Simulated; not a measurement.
# C2F2N2O2Si: a few steps of dynamics

Aim: follow C2F2N2O2Si for 50 steps with a Nosé-Hoover thermostat (1500 K) and see how far bonds stretch and how energy moves between motion and potential.

Method: revPBE/def2-SVP; program: unnamed code, Gaussian basis.

### Step 1. Structure used throughout

The geometry comes from an earlier relaxation with PBE0-D4 in a triple-zeta def2 set; it is a stationary point, not always the lowest conformer.

9 atoms, charge 0, spin multiplicity 1.

Atoms are counted from 1 here; the program's logs count them from 0.

Bond lengths: O1–C2 1.158 Å, C2–N3 1.197 Å, N3–Si4 1.670 Å, Si4–F5 1.572 Å, Si4–F6 1.572 Å, Si4–N7 1.670 Å, N7–C8 1.197 Å, C8–O9 1.158 Å. Angles: O1–C2–N3 177.9°, C2–N3–Si4 161.3°, N3–Si4–F5 109.9°, N3–Si4–F6 109.9°, N3–Si4–N7 109.7°, F5–Si4–F6 107.4°, F5–Si4–N7 109.9°, F6–Si4–N7 109.9°, Si4–N7–C8 161.3°, N7–C8–O9 177.9°.

### Step 2. The run

in.yaml

```yaml
crystal:
  periodic: [false, false, false]
  atoms:
    - {symbol: O, position_ang: [-3.603633, -0.592665, -0.806637]}
    - {symbol: C, position_ang: [-2.497078, -0.350565, -0.565409]}
    - {symbol: N, position_ang: [-1.347423, -0.143200, -0.306165]}
    - {symbol: Si, position_ang: [0.106304, 0.648922, -0.083502]}
    - {symbol: F, position_ang: [0.540101, 1.357722, -1.417776]}
    - {symbol: F, position_ang: [-0.055024, 1.765236, 1.011232]}
    - {symbol: N, position_ang: [1.278386, -0.444211, 0.387305]}
    - {symbol: C, position_ang: [2.332541, -0.902548, 0.719880]}
    - {symbol: O, position_ang: [3.334327, -1.384891, 1.043971]}
basis:
  gaussian: {orbitals: def2-SVP}
hamiltonian: {xc: {name: revPBE}}
md: {timestep: 2 fs, n_steps: 50, ensemble: nvt_nose_hoover, temperature: 1500, initial_velocities: maxwell_boltzmann, seed: 892}
```

Launch:

```
$ dft run in.yaml --threads 4 --pin off --events-out ev --progress --plain --max-ram 11315MiB
```

What it wrote:

```text
Functional definition: revPBE
  name "revPBE"
  cite "Zhang & Yang, Phys. Rev. Lett. 80, 890 (1998) doi:10.1103/PhysRevLett.80.890"
  cite "Perdew, Burke & Ernzerhof, Phys. Rev. Lett. 77, 3865 (1996) doi:10.1103/PhysRevLett.77.3865"
  parameter kappa = 1.245
  parameter beta = 0.06672455060314922
  exchange = pbe_x(kappa = kappa, mu = beta*pi^2/3)
  correlation = pbe_c(beta = beta)
1438 factors; their error is unknown
mean field evaluation 1: about -22432.1967 eV, gradient 8.6e1 eV
mean field evaluation 2: about -22412.9804 eV, gradient 1.3e2 eV
mean field evaluation 4: about -22445.0507 eV, gradient 1.0e1 eV
mean field evaluation 8: about -22445.2644 eV, gradient 6.6e-2 eV
mean field evaluation 16: about -22445.1874 eV, gradient 1.6e-4 eV
mean field -22445.18738624 eV, -824.8454225499 hartree, gradient 4.1e-5 eV, S^2 0.000000; 0 other end points of the search recorded, 0 dependent functions left out
the calculation of the forces begins
reference -22445.18742060 eV, -824.8454238128 hartree; 37, 37 occupied and 93, 93 virtual orbitals, 1438 factors
md step     0: t =     0.00 fs  T =  1500.0 K  F+E_penalty+E_count = -22445.18738624 eV  E_kin = 1.357230 eV  conserved = -22443.83015625 eV  (29 SCF iters)
these checks for a lower state are left out or cut short: starts, cluster_reference, orbital_swaps, neighbouring_geometries, increment
1438 factors; their error is unknown
mean field -22445.17550542 eV, -824.8449859379 hartree, gradient 1.4e-5 eV, S^2 0.000000; 0 other end points of the search recorded, 0 dependent functions left out
the calculation of the forces begins
reference -22445.17554004 eV, -824.8449872101 hartree; 37, 37 occupied and 93, 93 virtual orbitals, 1438 factors
md step     1: t =     2.00 fs  T =  1485.5 K  F+E_penalty+E_count = -22445.17550542 eV  E_kin = 1.344080 eV  conserved = -22443.83142697 eV  (32 SCF iters)
these checks for a lower state are left out or cut short: starts, cluster_reference, orbital_swaps, neighbouring_geometries, increment
1438 factors; their error is unknown
mean field evaluation 32: about -22445.0264 eV, gradient 1.3e-5 eV
mean field -22445.02635139 eV, -824.8395046285 hartree, gradient 1.3e-5 eV, S^2 0.000000; 0 other end points of the search recorded, 0 dependent functions left out
the calculation of the forces begins
reference -22445.02638626 eV, -824.8395059098 hartree; 37, 37 occupied and 93, 93 virtual orbitals, 1438 factors
md step     2: t =     4.00 fs  T =  1328.0 K  F+E_penalty+E_count = -22445.02635139 eV  E_kin = 1.201584 eV  conserved = -22443.82479073 eV  (32 SCF iters)
[... from here on, the SCF cycles and remarks between the steps are left out ...]
md step     3: t =     6.00 fs  T =  1131.7 K  F+E_penalty+E_count = -22444.84192625 eV  E_kin = 1.023992 eV  conserved = -22443.81808042 eV  (30 SCF iters)
md step     4: t =     8.00 fs  T =  1009.4 K  F+E_penalty+E_count = -22444.72908107 eV  E_kin = 0.913345 eV  conserved = -22443.81617376 eV  (33 SCF iters)
md step     5: t =    10.00 fs  T =   993.1 K  F+E_penalty+E_count = -22444.71817952 eV  E_kin = 0.898590 eV  conserved = -22443.82053318 eV  (33 SCF iters)
md step     6: t =    12.00 fs  T =  1011.2 K  F+E_penalty+E_count = -22444.74100628 eV  E_kin = 0.914943 eV  conserved = -22443.82775929 eV  (32 SCF iters)
md step     7: t =    14.00 fs  T =   953.1 K  F+E_penalty+E_count = -22444.68903812 eV  E_kin = 0.862375 eV  conserved = -22443.82933292 eV  (32 SCF iters)
md step     8: t =    16.00 fs  T =   805.0 K  F+E_penalty+E_count = -22444.54482512 eV  E_kin = 0.728405 eV  conserved = -22443.82019647 eV  (32 SCF iters)
md step     9: t =    18.00 fs  T =   697.7 K  F+E_penalty+E_count = -22444.43934718 eV  E_kin = 0.631336 eV  conserved = -22443.81298696 eV  (32 SCF iters)
md step    10: t =    20.00 fs  T =   737.4 K  F+E_penalty+E_count = -22444.47672965 eV  E_kin = 0.667244 eV  conserved = -22443.81588978 eV  (31 SCF iters)
md step    11: t =    22.00 fs  T =   883.0 K  F+E_penalty+E_count = -22444.61464682 eV  E_kin = 0.798999 eV  conserved = -22443.82396773 eV  (31 SCF iters)
md step    12: t =    24.00 fs  T =  1004.1 K  F+E_penalty+E_count = -22444.72837073 eV  E_kin = 0.908487 eV  conserved = -22443.83072578 eV  (31 SCF iters)
md step    13: t =    26.00 fs  T =   995.7 K  F+E_penalty+E_count = -22444.71663827 eV  E_kin = 0.900924 eV  conserved = -22443.82948382 eV  (33 SCF iters)
md step    14: t =    28.00 fs  T =   873.8 K  F+E_penalty+E_count = -22444.59653923 eV  E_kin = 0.790594 eV  conserved = -22443.82269638 eV  (33 SCF iters)
md step    15: t =    30.00 fs  T =   745.2 K  F+E_penalty+E_count = -22444.47179705 eV  E_kin = 0.674285 eV  conserved = -22443.81710322 eV  (33 SCF iters)
md step    16: t =    32.00 fs  T =   702.9 K  F+E_penalty+E_count = -22444.43042551 eV  E_kin = 0.635957 eV  conserved = -22443.81687843 eV  (33 SCF iters)
md step    17: t =    34.00 fs  T =   752.5 K  F+E_penalty+E_count = -22444.47714205 eV  E_kin = 0.680911 eV  conserved = -22443.82177317 eV  (31 SCF iters)
md step    18: t =    36.00 fs  T =   815.3 K  F+E_penalty+E_count = -22444.53647084 eV  E_kin = 0.737734 eV  conserved = -22443.82795788 eV  (33 SCF iters)
md step    19: t =    38.00 fs  T =   793.0 K  F+E_penalty+E_count = -22444.51440336 eV  E_kin = 0.717489 eV  conserved = -22443.83020163 eV  (33 SCF iters)
md step    20: t =    40.00 fs  T =   656.0 K  F+E_penalty+E_count = -22444.38108284 eV  E_kin = 0.593548 eV  conserved = -22443.82475867 eV  (32 SCF iters)
md step    21: t =    42.00 fs  T =   503.1 K  F+E_penalty+E_count = -22444.22757694 eV  E_kin = 0.455228 eV  conserved = -22443.81297972 eV  (31 SCF iters)
md step    22: t =    44.00 fs  T =   512.7 K  F+E_penalty+E_count = -22444.22911099 eV  E_kin = 0.463871 eV  conserved = -22443.80912800 eV  (32 SCF iters)
md step    23: t =    46.00 fs  T =   738.9 K  F+E_penalty+E_count = -22444.44036821 eV  E_kin = 0.668539 eV  conserved = -22443.82006239 eV  (32 SCF iters)
md step    24: t =    48.00 fs  T =  1021.1 K  F+E_penalty+E_count = -22444.70209104 eV  E_kin = 0.923922 eV  conserved = -22443.83287876 eV  (31 SCF iters)
md step    25: t =    50.00 fs  T =  1156.7 K  F+E_penalty+E_count = -22444.82002982 eV  E_kin = 1.046574 eV  conserved = -22443.83649522 eV  (32 SCF iters)
md step    26: t =    52.00 fs  T =  1093.9 K  F+E_penalty+E_count = -22444.74497430 eV  E_kin = 0.989784 eV  conserved = -22443.82710562 eV  (32 SCF iters)
md step    27: t =    54.00 fs  T =   984.8 K  F+E_penalty+E_count = -22444.62450311 eV  E_kin = 0.891076 eV  conserved = -22443.81381370 eV  (32 SCF iters)
md step    28: t =    56.00 fs  T =  1030.0 K  F+E_penalty+E_count = -22444.65627245 eV  E_kin = 0.931995 eV  conserved = -22443.81318921 eV  (31 SCF iters)
md step    29: t =    58.00 fs  T =  1235.4 K  F+E_penalty+E_count = -22444.84672283 eV  E_kin = 1.117854 eV  conserved = -22443.82769639 eV  (31 SCF iters)
md step    30: t =    60.00 fs  T =  1389.0 K  F+E_penalty+E_count = -22444.98417428 eV  E_kin = 1.256769 eV  conserved = -22443.83798502 eV  (32 SCF iters)
md step    31: t =    62.00 fs  T =  1335.3 K  F+E_penalty+E_count = -22444.91545078 eV  E_kin = 1.208225 eV  conserved = -22443.83019475 eV  (32 SCF iters)
md step    32: t =    64.00 fs  T =  1172.4 K  F+E_penalty+E_count = -22444.74203427 eV  E_kin = 1.060828 eV  conserved = -22443.81577986 eV  (32 SCF iters)
md step    33: t =    66.00 fs  T =  1104.5 K  F+E_penalty+E_count = -22444.66750211 eV  E_kin = 0.999369 eV  conserved = -22443.81350518 eV  (31 SCF iters)
md step    34: t =    68.00 fs  T =  1163.5 K  F+E_penalty+E_count = -22444.72286485 eV  E_kin = 1.052776 eV  conserved = -22443.82651556 eV  (31 SCF iters)
md step    35: t =    70.00 fs  T =  1176.7 K  F+E_penalty+E_count = -22444.72744252 eV  E_kin = 1.064662 eV  conserved = -22443.83089866 eV  (31 SCF iters)
md step    36: t =    72.00 fs  T =  1061.5 K  F+E_penalty+E_count = -22444.60291935 eV  E_kin = 0.960507 eV  conserved = -22443.82198111 eV  (32 SCF iters)
md step    37: t =    74.00 fs  T =   929.1 K  F+E_penalty+E_count = -22444.46432526 eV  E_kin = 0.840679 eV  conserved = -22443.81368947 eV  (34 SCF iters)
md step    38: t =    76.00 fs  T =   909.9 K  F+E_penalty+E_count = -22444.43499881 eV  E_kin = 0.823312 eV  conserved = -22443.81172932 eV  (32 SCF iters)
md step    39: t =    78.00 fs  T =  1038.2 K  F+E_penalty+E_count = -22444.54462847 eV  E_kin = 0.939371 eV  conserved = -22443.81624254 eV  (34 SCF iters)
md step    40: t =    80.00 fs  T =  1240.3 K  F+E_penalty+E_count = -22444.72230577 eV  E_kin = 1.122262 eV  conserved = -22443.82416491 eV  (33 SCF iters)
md step    41: t =    82.00 fs  T =  1388.5 K  F+E_penalty+E_count = -22444.84559236 eV  E_kin = 1.256365 eV  conserved = -22443.82877113 eV  (32 SCF iters)
md step    42: t =    84.00 fs  T =  1405.7 K  F+E_penalty+E_count = -22444.84085179 eV  E_kin = 1.271943 eV  conserved = -22443.82503278 eV  (32 SCF iters)
md step    43: t =    86.00 fs  T =  1332.0 K  F+E_penalty+E_count = -22444.75097250 eV  E_kin = 1.205203 eV  conserved = -22443.81830158 eV  (31 SCF iters)
md step    44: t =    88.00 fs  T =  1254.4 K  F+E_penalty+E_count = -22444.66411366 eV  E_kin = 1.135047 eV  conserved = -22443.81728844 eV  (32 SCF iters)
md step    45: t =    90.00 fs  T =  1181.1 K  F+E_penalty+E_count = -22444.58925291 eV  E_kin = 1.068658 eV  conserved = -22443.82380601 eV  (32 SCF iters)
md step    46: t =    92.00 fs  T =  1027.3 K  F+E_penalty+E_count = -22444.43760188 eV  E_kin = 0.929547 eV  conserved = -22443.82509025 eV  (33 SCF iters)
md step    47: t =    94.00 fs  T =   776.1 K  F+E_penalty+E_count = -22444.19087940 eV  E_kin = 0.702216 eV  conserved = -22443.81723908 eV  (33 SCF iters)
md step    48: t =    96.00 fs  T =   537.7 K  F+E_penalty+E_count = -22443.95954449 eV  E_kin = 0.486486 eV  conserved = -22443.81029329 eV  (34 SCF iters)
md step    49: t =    98.00 fs  T =   431.9 K  F+E_penalty+E_count = -22443.85348568 eV  E_kin = 0.390747 eV  conserved = -22443.80660246 eV  (35 SCF iters)
these checks for a lower state are left out or cut short: starts, cluster_reference, orbital_swaps, neighbouring_geometries, increment
1438 factors; their error is unknown
mean field -22443.92933522 eV, -824.7991900276 hartree, gradient 1.1e-5 eV, S^2 0.000000; 0 other end points of the search recorded, 0 dependent functions left out
the calculation of the forces begins
reference -22443.92936942 eV, -824.7991912844 hartree; 37, 37 occupied and 93, 93 virtual orbitals, 1438 factors
1438 factors; their error is unknown
mean field evaluation 416: about -22443.9293 eV, gradient 1.2e-5 eV
mean field -22443.92933522 eV, -824.7991900276 hartree, gradient 1.2e-5 eV, S^2 0.000000; 1 other end points of the search recorded, 0 dependent functions left out
the calculation of the forces begins
reference -22443.92936942 eV, -824.7991912844 hartree; 37, 37 occupied and 93, 93 virtual orbitals, 1438 factors
md step    50: t =   100.00 fs  T =   521.6 K  F+E_penalty+E_count = -22443.92933522 eV  E_kin = 0.471933 eV  conserved = -22443.80804364 eV  (34 SCF iters)
Total energy: -22443.92936942 eV, -824.7991912844 hartree
Atom 0 at    -3.443243    -0.748941    -0.560079 Å, force     2.173759    -0.418230    -1.444800 eV/Å
Atom 1 at    -2.243395    -0.601468    -0.595559 Å, force    -1.985301     1.034692     2.932364 eV/Å
Atom 2 at    -1.142280    -0.299123    -0.107615 Å, force     0.137408    -0.665127    -2.090875 eV/Å
Atom 3 at     0.173155     0.835214    -0.080984 Å, force    -0.296364     0.507256    -1.435300 eV/Å
Atom 4 at     0.733433     1.549780    -1.518827 Å, force    -1.490077    -0.420222     1.671961 eV/Å
Atom 5 at    -0.571589     1.879922     0.958909 Å, force     1.333285     0.036249    -0.585140 eV/Å
Atom 6 at     1.646376     0.094300     0.363301 Å, force     1.474644    -4.136895     0.443915 eV/Å
Atom 7 at     2.173296    -1.073565     0.502400 Å, force     0.770653     2.282350     2.852525 eV/Å
Atom 8 at     2.867746    -1.938090     1.008213 Å, force    -2.118007     1.779926    -2.344651 eV/Å
Dipole moment:     0.082930    -0.092255    -0.105524 e Å
```

It took 74 s on 4 threads of AMD EPYC 7R43, shared host.

### Step 3. Frames and traces

One row in 4; energies are counted from the first frame:

| time (fs) | T (K) | potential (meV) | conserved (meV) | Si4–N7 (Å) |
| --- | --- | --- | --- | --- |
| 0.0 | 1500 | 0.0 | 0.00 | 1.670 |
| 8.0 | 1009 | 458.3 | 13.98 | 1.653 |
| 16.0 | 805 | 642.6 | 9.96 | 1.783 |
| 24.0 | 1004 | 459.0 | -0.57 | 1.774 |
| 32.0 | 703 | 757.0 | 13.28 | 1.739 |
| 40.0 | 656 | 806.3 | 5.40 | 1.834 |
| 48.0 | 1021 | 485.3 | -2.72 | 1.730 |
| 56.0 | 1030 | 531.1 | 16.97 | 1.595 |
| 64.0 | 1172 | 445.4 | 14.38 | 1.698 |
| 72.0 | 1062 | 584.5 | 8.17 | 1.676 |
| 80.0 | 1240 | 465.1 | 5.99 | 1.753 |
| 88.0 | 1254 | 523.3 | 12.87 | 1.837 |
| 96.0 | 538 | 1227.8 | 19.86 | 1.735 |

Positions (Å) and forces (eV/Å) at 100.0 fs:

```xyz
9

O    -3.443   -0.749   -0.560    2.174   -0.418   -1.445
C    -2.243   -0.601   -0.596   -1.985    1.035    2.932
N    -1.142   -0.299   -0.108    0.137   -0.665   -2.091
Si    0.173    0.835   -0.081   -0.296    0.507   -1.435
F     0.733    1.550   -1.519   -1.490   -0.420    1.672
F    -0.572    1.880    0.959    1.333    0.036   -0.585
N     1.646    0.094    0.363    1.475   -4.137    0.444
C     2.173   -1.074    0.502    0.771    2.282    2.853
O     2.868   -1.938    1.008   -2.118    1.780   -2.345
```

### Step 4. Summary of results

```
                              quantity                            value
                                length               50 steps of 2.0 fs
     temperature, first and last frame                      1500, 522 K
              temperature, second half  mean 1072 K, from 432 to 1406 K
                swing of the potential                         1334 meV
largest change of the conserved energy                        23.55 meV
                       range of Si4–N7                 1.595 to 1.837 Å
```

In words: The temperature starts at 1500 K and ranges from 432 to 1500 K; in so small a system it swings widely. The conserved energy moves by 23.55 meV, 1.8 % of the potential's swing, so the step is short enough for this stretch. Si4–N7 swings most, by 0.24 Å; no bond breaks. A run of 100 fs gives no averages.
